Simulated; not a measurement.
# GeSb2Te4: bonding charge in real space, part 3 of 4

Aim: see in GeSb2Te4 how the density differs from that of free atoms, which states sit where, where a hole goes, where an added electron goes, how the density follows a moved atom, how expansion changes the bonding charge and how the functional moves the density. The geometry is as listed and is not relaxed.

DFT PBE, scalar-relativistic, plane waves, PAW.

**6. Adding 0.2 electron a cell**

A uniform background keeps the cell neutral, and the atoms stay fixed.

input.yaml reads:

```yaml
crystal:
  lattice:
    - [-2.1547300807, 3.7321019763, 0.0]
    - [-4.3094601614, 0.0, 0.0]
    - [-2.1547300807, 1.2440339921, 13.8970814052]
  atoms:
    - { symbol: Ge, position: [0.429543, 0.429543, 0.711371] }
    - { symbol: Sb, position: [0.573472, 0.573472, 0.279584] }
    - { symbol: Sb, position: [0.002012, 0.002012, 0.993964] }
    - { symbol: Te, position: [0.13023, 0.13023, 0.60931] }
    - { symbol: Te, position: [0.865835, 0.865835, 0.402495] }
    - { symbol: Te, position: [0.28863, 0.28863, 0.13411] }
    - { symbol: Te, position: [0.710279, 0.710279, 0.869163] }
total_charge: -0.2
basis:
  ecutwfc: 500
  fft_grid_basis: typed
kpoints:
  mp_grid: { grid: [9, 9, 8] }
hamiltonian:
  xc: pbe
  pseudopotentials: { kind: paw }
scf:
  occupations: { method: gaussian, width: 0.05 }
output:
  forces: true
  stress: true
  eigenvalues: true
  bader: true
  write_density: true
  volumetric_format: npy
```

Launch:

```sh
$ dft run input.yaml --threads 2 --pin off --max-ram 4096MiB --backend cpu --events-out ev --progress --plain --runs-dir out
```

The program printed:

```text
Warning: crystal.symmetry: narrowed to the stabiliser of the k-point mesh — unitary ops 6 → 2; excluded 4 operations that carry a point of the 9×9×8 mesh (shift [0, 0, 0]) off the mesh (the run samples exactly the mesh kpoints.mp_grid names, as under crystal.symmetry.detect: false, and its converged state has the mesh's symmetry, not the crystal's; ε∞, the Born charges and the force constants of a linear response (`dielectric:` by the response, `phonons.method: dfpt`) are averaged over those of the crystal's operations that the state keeps within a tolerance, where `mesh_tensors`, `unaveraged_element` or `gamma_mean_max_change_ev_ang2` stands beside them; a row that `dielectric.field_direction` solves alone is averaged likewise, with nothing beside; a Γ-centred mesh of equal divisions is mapped onto itself by every operation and keeps the whole group, as does a half-shifted one under kpoints.further_shifts: images)
Warning: RAYON_NUM_THREADS=2 ignored (pool sized by the plan → 2); use --threads N
Engine: dft, x86_64-unknown-linux-gnu
Pseudopotentials: kind: paw
Pseudopotential: Ge, paw, valence charge 14, recommended cutoff 420 eV (normal), Ge.paw
Pseudopotential: Sb, paw, valence charge 15, recommended cutoff 420 eV (normal), Sb.paw
Pseudopotential: Te, paw, valence charge 16, recommended cutoff 420 eV (normal), Te.paw
Functional definition: PBE
  parameter kappa = 0.804
  parameter beta = 0.06672455060314922
  exchange = pbe_x(kappa = kappa, mu = beta*pi^2/3)
  correlation = pbe_c(beta = beta)
Crystal: 7 atoms, lattice volume = 223.512 Å³
Basis set: ecut = 500 eV, 5667 PW (Γ), exchange–correlation on 64×64×216 points (8 copies of the dense FFT grid, shifted against one another)
Bands: 65, of which v1, the nominal top of the filled ones, is band 54 counted from 1 (53 counted from 0)
Symmetry: 2 space group operations
k-points: 185 of 648 (time reversal used)
Non-local potential: Ge, projectors of the file, l = 0: 2, l = 1: 2, l = 2: 3, l = 3: 1
Non-local potential: Sb, projectors of the file, l = 0: 2, l = 1: 2, l = 2: 2, l = 3: 2
Non-local potential: Te, projectors of the file, l = 0: 2, l = 1: 2, l = 2: 2, l = 3: 2
PAW form: soft (Blöchl's): semilocal exchange-correlation on the pseudo side does not see the compensation charge
PAW one-centre angular grid: Ge, 590 points (default); XC on 64 Gauss nodes
PAW one-centre angular grid: Sb, 590 points (default); XC on 64 Gauss nodes
PAW one-centre angular grid: Te, 590 points (default); XC on 64 Gauss nodes
Initial density: superposition of atomic densities (neutral atoms scaled as one to the charged cell's electrons: chi_scale 0, normalization atom), corrected by the library's trained network
Initial wavefunctions: pseudopotential atomic-orbital guess
Functional: x = pbe(κ = 0.804, μ = 0.2195149727645171), c = pbe(β = 0.06672455060314922)
SCF iter   1: F=—  HF=-45182.740604 eV  |F-HF|=—  |Δ(HF+E_count)|=         —  Δρ=4.68e-3  dr2=9.54e-2  ethr=1.77e-3  ⟨swp⟩=7.9  Hψ=47732  notcnv=0  defer=65
preconditioner: auto → LDOS  [metal: Δε(μ)=0.008 eV  Ē_g=8.137 eV  σ=0.050 eV  W_gap=0.09  n_scr=58 (ndim 8)  ℏωp=15.4 eV  f_vac=0.018  D(μ)=1.98/eV (n_scr^D=4)  β→1.0]
SCF iter   2: F=—  HF=-45182.725415 eV  |F-HF|=—  |Δ(HF+E_count)|=   1.52e-2  Δρ=2.87e-3  dr2=9.95e-2  ethr=8.82e-5  ⟨swp⟩=3.0  Hψ=26751  notcnv=0  defer=554
SCF iter   3: F=—  HF=-45182.712280 eV  |F-HF|=—  |Δ(HF+E_count)|=   1.31e-2  Δρ=1.09e-3  dr2=1.85e-2  ethr=8.82e-5  ⟨swp⟩=2.9  Hψ=23249  notcnv=0  defer=554
SCF iter   4: F=—  HF=-45182.709916 eV  |F-HF|=—  |Δ(HF+E_count)|=   2.36e-3  Δρ=1.74e-4  dr2=1.20e-4  ethr=1.71e-5  ⟨swp⟩=2.0  Hψ=13065  notcnv=0  defer=554
SCF iter   5: F=—  HF=-45182.709882 eV  |F-HF|=—  |Δ(HF+E_count)|=   3.41e-5  Δρ=5.61e-5  dr2=8.24e-6  ethr=1.11e-7  ⟨swp⟩=2.2  Hψ=20846  notcnv=0  defer=554
SCF iter   6: F=—  HF=-45182.709941 eV  |F-HF|=—  |Δ(HF+E_count)|=   5.97e-5  Δρ=1.79e-5  dr2=1.06e-6  ethr=7.62e-9  ⟨swp⟩=2.0  Hψ=21974  notcnv=0  defer=554
SCF iter   7: F=—  HF=-45182.709942 eV  |F-HF|=—  |Δ(HF+E_count)|=   3.09e-7  Δρ=6.07e-6  dr2=2.16e-7  ethr=9.80e-10  ⟨swp⟩=2.0  Hψ=16520  notcnv=0  defer=554
SCF iter   8: F=-45182.709942 eV  HF=-45182.709942 eV  |F-HF|=6.24e-9  |Δ(HF+E_count)|=   2.15e-8  Δρ=1.78e-6  dr2=1.67e-8  ethr=9.24e-11  ⟨swp⟩=11.6  Hψ=55798  notcnv=0
SCF 1 converged in 8 iterations: F = -45182.709942 eV  dr2 = 1.67e-8
SCF converged after 8 iterations
Free energy (F): -45182.709942 eV
Harris-Foulkes:  -45182.709942 eV  (|F-HF|=6.24e-9)
Internal energy: -45182.707390 eV  (E = F + TS)
E sigma→0 (E₀):  -45182.708666 eV
Entropy (-TS):   -0.002552 eV (-0.365 meV/atom)
Fermi energy:    9.243276 eV
--- Per-component energies (eV) ---
  E_band       = -1570.728806
  E_kinetic    = 1243.448668
  E_local      = -10931.997559  (includes V_loc(G=0)·N_el)
  E_nonlocal   = -104.485946
  E_hartree    = 5851.410268
  E_xc         = -849.717698
  E_vxc        = -673.233886  (∫ρ·V_xc dr)
  E_paw        = -29812.017221  (= ΣΔE_a)
  E_vpaw       = -2807.282263  (= ΣTr[D̂ρ^β])
  E_aug_tail   = -0.000136  (compensation charges beyond the density's cutoff)
  E_ewald      = -10579.347766
  E_smearing   = -0.002552  (= −TS)
  E_closure    = -0.000000  (closes the sum)
  E_deformation_potential = -2.723161  (in the stress; not in F)
  Σ components = -45182.709942   (vs F -45182.709942, Δ=0.00e0)
--- Forces (eV/Å), atoms counted from 1 ---
  atom   1  Ge     0.00023543    -0.00013593    -0.00086979
  atom   2  Sb    -0.00022801     0.00013164     0.10516110
  atom   3  Sb     0.00022228    -0.00012834    -0.04025966
  atom   4  Te    -0.00039648     0.00022891     0.08156083
  atom   5  Te     0.00041648    -0.00024045    -0.08357757
  atom   6  Te    -0.00003549     0.00002049     0.00209530
  atom   7  Te    -0.00021262     0.00012275    -0.06411521
  max |Σ_I F_I| component: 5.01e-6 eV/Å
--- Stress (GPa, compression-positive) ---
        0.416957      -0.001034       0.000309
       -0.001034       0.415763      -0.000179
        0.000309      -0.000179       0.205347
  P = ⅓ Tr σ = 0.3460 GPa (3.460 kbar)
--- Band table (eV; the first three rows and the last of 185) ---
  k-point 0: bands = ["-28.2499", "-28.2499", "-28.2468", "-28.2468", "-28.2456", "-28.2433", "-28.2432", "-28.2351", "-28.2351", "-28.2322", "-28.1093", "-28.1006", "-28.1006", "-28.0713", "-28.0713", "-27.9024", "-27.9024", "-27.8736", "-27.8736", "-27.8638", "-20.8096", "-20.8096", "-20.8077", "-20.8077", "-20.8061", "-20.8039", "-20.8039", "-20.8010", "-20.7999", "-20.7999", "-15.9090", "-15.9090", "-15.8991", "-15.8991", "-15.8957", "-4.3050", "-3.7610", "-3.3049", "-2.5205", "-0.1360", "1.5054", "2.3878", "6.3284", "6.7109", "6.7109", "6.7970", "6.9094", "6.9094", "7.4021", "7.4022", "7.4519", "7.4519", "7.7915", "8.6486", "9.2585", "9.2585", "9.2610", "10.0661", "10.0662", "10.1786", "10.9203", "11.1344", "11.1344", "13.1982", "14.1336"]
  k-point 1: bands = ["-28.2499", "-28.2499", "-28.2468", "-28.2468", "-28.2456", "-28.2433", "-28.2432", "-28.2351", "-28.2351", "-28.2322", "-28.1093", "-28.1006", "-28.1006", "-28.0713", "-28.0713", "-27.9024", "-27.9024", "-27.8736", "-27.8736", "-27.8638", "-20.8096", "-20.8096", "-20.8077", "-20.8077", "-20.8061", "-20.8039", "-20.8039", "-20.8010", "-20.7999", "-20.7999", "-15.9090", "-15.9090", "-15.8991", "-15.8991", "-15.8957", "-4.3014", "-3.7825", "-3.2693", "-2.5453", "-0.1090", "1.4446", "2.4367", "6.2641", "6.7109", "6.7109", "6.8708", "6.9105", "6.9106", "7.3738", "7.3738", "7.4817", "7.4817", "7.7686", "8.6592", "9.2407", "9.2408", "9.2535", "10.0971", "10.0971", "10.1803", "10.9232", "11.1143", "11.1143", "13.2092", "14.1206"]
  k-point 2: bands = ["-28.2499", "-28.2499", "-28.2468", "-28.2468", "-28.2456", "-28.2433", "-28.2432", "-28.2351", "-28.2351", "-28.2322", "-28.1093", "-28.1006", "-28.1006", "-28.0713", "-28.0713", "-27.9024", "-27.9024", "-27.8736", "-27.8736", "-27.8638", "-20.8096", "-20.8096", "-20.8077", "-20.8077", "-20.8061", "-20.8039", "-20.8039", "-20.8010", "-20.7999", "-20.7999", "-15.9090", "-15.9090", "-15.8991", "-15.8991", "-15.8957", "-4.2921", "-3.8277", "-3.1827", "-2.6121", "-0.0397", "1.3096", "2.5385", "6.1474", "6.7109", "6.7110", "6.9134", "6.9134", "7.0176", "7.3371", "7.3371", "7.5219", "7.5219", "7.7064", "8.6850", "9.2012", "9.2012", "9.2348", "10.1723", "10.1723", "10.1845", "10.9302", "11.0621", "11.0621", "13.2374", "14.0921"]
  k-point 184: bands = ["-28.2498", "-28.2488", "-28.2472", "-28.2467", "-28.2448", "-28.2430", "-28.2419", "-28.2355", "-28.2352", "-28.2314", "-28.1085", "-28.1011", "-28.1008", "-28.0710", "-28.0698", "-27.9022", "-27.9010", "-27.8741", "-27.8737", "-27.8630", "-20.8105", "-20.8084", "-20.8065", "-20.8056", "-20.8048", "-20.8037", "-20.8036", "-20.8023", "-20.8006", "-20.7985", "-15.9105", "-15.9071", "-15.9003", "-15.8993", "-15.8942", "-2.5306", "-2.4702", "-2.4238", "-2.0296", "-0.8200", "-0.3253", "0.7547", "3.2997", "4.5570", "4.6046", "4.8006", "5.1948", "5.5421", "5.8869", "6.1123", "6.4086", "7.3349", "7.9997", "8.1610", "9.3469", "9.4907", "9.7157", "11.0911", "11.5340", "11.8116", "12.0764", "12.5139", "12.6864", "13.3155", "13.4176"]
--- Bader charges: 7 sites ---
  site symbol  charge [e]  shift [e]
     0     Ge      0.3332     0.0000
     1     Sb      0.4831     0.0000
     2     Sb      0.4956     0.0000
     3     Te     -0.3696     0.0000
     4     Te     -0.2996     0.0000
     5     Te     -0.4719     0.0000
     6     Te     -0.3707     0.0000
  estimated error of the sums over rays = 3.1e-4 e
```

Wall time 2.1 min (2 threads of Intel Xeon Platinum 8488C (Sapphire Rapids), shared host); peak memory 2.3 GiB.

Change of density for each electron added.

Density after less before, for each carrier, in a lattice plane of the grid's cell (edges 4.31 and 14.12 Å, at 0.002 of the third edge), which holds Sb.

Values in 10⁻³ per Å³, 12 rows by 6 columns:
```
15.24 11.15  2.31  4.60  2.73  5.69
 3.28  3.27  3.18  6.06  6.01  3.18
 2.38  2.53  2.46  3.99  4.79  2.95
 8.28 11.95  8.25  3.42  3.27  3.39
 7.40  6.01  7.72  4.89  2.62  3.29
 3.58  3.14  3.13  3.60  6.14  6.12
 7.90  3.93  2.71  6.41  4.44  3.75
10.60  3.58  4.26  3.65 10.82 20.26
 2.75  2.83  5.22  4.06  2.45  3.23
 2.47  2.32  4.42  4.40  2.30  2.47
10.48  5.62  2.44  2.65  3.27  8.59
14.51  4.69  6.22  1.17  6.35  4.40
```
Columns run along the first of these edges and rows up along the second, over one cell in 6 and 12 even steps from the bottom left corner. Atoms in the plane (fractional): Sb at (0.00, 0.99).

Describe the change of density.

- In space (atomic cells sized by Bader volumes, not orbital character) the change of density that the added electron brings, screening included, divides as Te about 60 %, Sb about 30 % and Ge about 10 %; this need not match the band edge's orbital character.
- Outside the cores it is densest 1.0 Å from a Te nucleus.
- There is almost no counter-flow of charge.

**7. Moving Te7 by 0.15 Å**

The shift is (0.139, -0.057, 0.007) Å; all periodic copies of the atom move with it.

input.yaml reads:

```yaml
crystal:
  lattice:
    - [-2.1547300807, 3.7321019763, 0.0]
    - [-4.3094601614, 0.0, 0.0]
    - [-2.1547300807, 1.2440339921, 13.8970814052]
  atoms:
    - { symbol: Ge, position: [0.429543, 0.429543, 0.711371] }
    - { symbol: Sb, position: [0.573472, 0.573472, 0.279584] }
    - { symbol: Sb, position: [0.002012, 0.002012, 0.993964] }
    - { symbol: Te, position: [0.13023, 0.13023, 0.60931] }
    - { symbol: Te, position: [0.865835, 0.865835, 0.402495] }
    - { symbol: Te, position: [0.28863, 0.28863, 0.13411] }
    - { symbol: Te, position: [0.6949646305, 0.6854798866, 0.869676609] }
basis:
  ecutwfc: 500
  fft_grid_basis: typed
kpoints:
  mp_grid: { grid: [9, 9, 8] }
hamiltonian:
  xc: pbe
  pseudopotentials: { kind: paw }
scf:
  occupations: { method: gaussian, width: 0.05 }
output:
  forces: true
  stress: true
  eigenvalues: true
  bader: true
  write_density: true
  volumetric_format: npy
```

Launch:

```sh
$ dft run input.yaml --threads 2 --pin off --max-ram 4096MiB --backend cpu --events-out ev --progress --plain --runs-dir out
```

The program printed (excerpt; [...] marks lines left out):

```text
Warning: RAYON_NUM_THREADS=2 ignored (pool sized by the plan → 2); use --threads N
[...]
[... 5 set-up lines as earlier in the session ...]
[...]
Crystal: 7 atoms, lattice volume = 223.512 Å³
[...]
        0.196950       0.205455      -0.151328
        0.465847      -0.151328       0.483100
  P = ⅓ Tr σ = 0.2570 GPa (2.570 kbar)
--- Band table (eV; the first three rows and the last of 325) ---
[...]
--- Bader charges: 7 sites ---
  site symbol  charge [e]  shift [e]
     0     Ge      0.3596     0.0000
     1     Sb      0.5173     0.0000
     2     Sb      0.5383     0.0000
     3     Te     -0.3428     0.0000
     4     Te     -0.2671     0.0000
     5     Te     -0.4552     0.0000
     6     Te     -0.3501     0.0000
  estimated error of the sums over rays = 4.2e-4 e
```

Run time: 2.8 min. Hardware: 2 threads of Intel Xeon Platinum 8488C (Sapphire Rapids), shared host; peak memory 3.5 GiB.

Change of the density less the rigid motion of the neutral atom's own density.

About 0.09 e is rearranged in the cell. The largest gain outside the cores, 0.01 e/Å³, lies at the edge of the Te core regions, and the largest loss, 0.01 e/Å³, 1.4 Å from an Sb nucleus.

The force on it changes by 0.42 eV/Å along the move, against it: a stiffness of about 2.8 eV/Å² for this sublattice shift.

**8. The cell at 112 % of its volume**

Fractional coordinates and the k mesh are kept.

input.yaml reads:

```yaml
crystal:
  lattice:
    - [-2.237684647, 3.8757834999, 0.0]
    - [-4.475369294, 0.0, 0.0]
    - [-2.237684647, 1.2919278333, 14.4321026459]
  atoms:
    - { symbol: Ge, position: [0.429543, 0.429543, 0.711371] }
    - { symbol: Sb, position: [0.573472, 0.573472, 0.279584] }
    - { symbol: Sb, position: [0.002012, 0.002012, 0.993964] }
    - { symbol: Te, position: [0.13023, 0.13023, 0.60931] }
    - { symbol: Te, position: [0.865835, 0.865835, 0.402495] }
    - { symbol: Te, position: [0.28863, 0.28863, 0.13411] }
    - { symbol: Te, position: [0.710279, 0.710279, 0.869163] }
basis:
  ecutwfc: 500
  fft_grid_basis: typed
kpoints:
  mp_grid: { grid: [9, 9, 8] }
hamiltonian:
  xc: pbe
  pseudopotentials: { kind: paw }
scf:
  occupations: { method: gaussian, width: 0.05 }
output:
  forces: true
  stress: true
  eigenvalues: true
  bader: true
  write_density: true
  volumetric_format: npy
  elf: true
```

Launch:

```sh
$ dft run input.yaml --threads 2 --pin off --max-ram 4096MiB --backend cpu --events-out ev --progress --plain --runs-dir out
```

The program printed (excerpt; [...] marks lines left out):

```text
Warning: crystal.symmetry: narrowed to the stabiliser of the k-point mesh — unitary ops 6 → 2; excluded 4 operations that carry a point of the 9×9×8 mesh (shift [0, 0, 0]) off the mesh (the run samples exactly the mesh kpoints.mp_grid names, as under crystal.symmetry.detect: false, and [...]
Warning: RAYON_NUM_THREADS=2 ignored (pool sized by the plan → 2); use --threads N
[...]
[... 3 set-up lines as earlier in the session ...]
[...]
  atom   7  Te    -0.00000016     0.00000009     0.49868976
[...]
--- Stress (GPa, compression-positive) ---
       -4.146460       0.000004       0.000003
        0.000004      -4.146455      -0.000002
        0.000003      -0.000002      -3.855028
  P = ⅓ Tr σ = -4.0493 GPa (-40.493 kbar)
--- Band table (eV; the first three rows and the last of 185) ---
[...]
--- Bader charges: 7 sites ---
  site symbol  charge [e]  shift [e]
     0     Ge      0.3874     0.0000
     1     Sb      0.5136     0.0000
     2     Sb      0.5409     0.0000
     3     Te     -0.3651     0.0000
     4     Te     -0.2542     0.0000
     5     Te     -0.4641     0.0000
     6     Te     -0.3585     0.0000
  estimated error of the sums over rays = 3.8e-4 e
```

Run time: 2.7 min. Hardware: 2 threads of Intel Xeon Platinum 8488C (Sapphire Rapids), shared host; peak memory 2.5 GiB.

Deformation density at this volume.

Deformation density in a lattice plane of the grid's cell (edges 4.48 and 14.66 Å, at 0.002 of the third edge), which holds Sb.

Ten even steps from ' ' (-31.58 × 10⁻³ e/Å³) to '@' (27.20 × 10⁻³ e/Å³):
```
--::==##**##**::
  ..##%%++++@@**
====++++====++++
======++****++==
++++++++======++
**++++**++--==**
--..  ==++==++++
::==--::====++==
++##%%**++++++++
++******++++==++
====++++==++##**
::==++++==::----
==**++==**++....
****----==******
++++++++++++++==
==++##@@%%**++==
==++********++==
--**##**++##**--
----********++--
  ++..==++==..++
```
Columns run along the first of these edges and rows up along the second, over one cell in 8 and 20 even steps from the bottom left corner. Atoms in the plane (fractional): Sb at (0.00, 0.99).

Describe the bonding charge.

Ge–Te (2.97 Å): Δρ is +0.07 e/Å³ at the midpoint. Sb–Te (3.13 Å): Δρ is +0.06 e/Å³ at the midpoint. Sb–Te (3.28 Å): Δρ is +0.03 e/Å³ at the midpoint. In all about 0.14 e an atom is rearranged against the free atoms. Bader charges: Ge +0.39, Sb +0.53 and Te −0.46 to −0.25 e.

Does the calculation give a gap?

It is gapped, with a Kohn–Sham gap of 0.40 eV on the k-point mesh.

(Part 3 of 4 ends here.)
